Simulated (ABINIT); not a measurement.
## CuTe: single point with PBE

CuTe:

```
Te Cu
1.0
    -1.94838    2.01497    2.64115
     1.94838   -2.01497    2.64115
     1.94838    2.01497   -2.64115
Te Cu
1 1
Cartesian
  0.0000 2.0150 0.0000
  1.9484 0.0000 0.0000
```

The cell comes from a database or a generator and needn't be the stable form of this composition.

```
Program                                         : ABINIT 10.8.3 (patched build)
Task                                            : single point
Functional                                      : PBE
Potentials or basis                             : JTH PAW PBE v2.0
Cutoff                                          : 707 eV
k mesh                                          : 9 × 9 × 9
Occupations                                     : fermi-dirac, width 0.05 eV
Spin                                            : no spin polarisation
Fine-grid cutoff                                : 1306.15 eV
Exchange and correlation inside the PAW spheres : full angular mesh (pawxcdev 0, this build's default; the released program takes 1)
```

- Pressure: 1.0 GPa
- Band gap on the k mesh: none (metal or under the smearing width)
- Valence electrons inside the program's atomic spheres: Te 3.10; Cu 17.32

Stress tensor (GPa, compression positive):
```
-1.04  0.00  0.00
 0.00 -2.03  0.00
 0.00  0.00  6.06
```

Levels at points of the mesh, in eV from the Fermi level:
| k point | band 9 | band 10 | band 11 | band 12 | band 13 | band 14 | band 15 | band 16 | band 17 |
| --- | --- | --- | --- | --- | --- | --- | --- | --- | --- |
| (0.00, 0.00, 0.00) | -2.89 | -2.80 | -0.31 | -0.05 | 0.28 | 3.12 | 7.77 | 8.29 | 8.35 |

It took 6.3 min on 1 thread of Intel(R) Xeon(R) Processor @ 2.50GHz (Skylake/Cascade Lake) (shared host), peak memory 0.23 GiB.

The run has no spin-orbit coupling, so splittings on Te are missing.
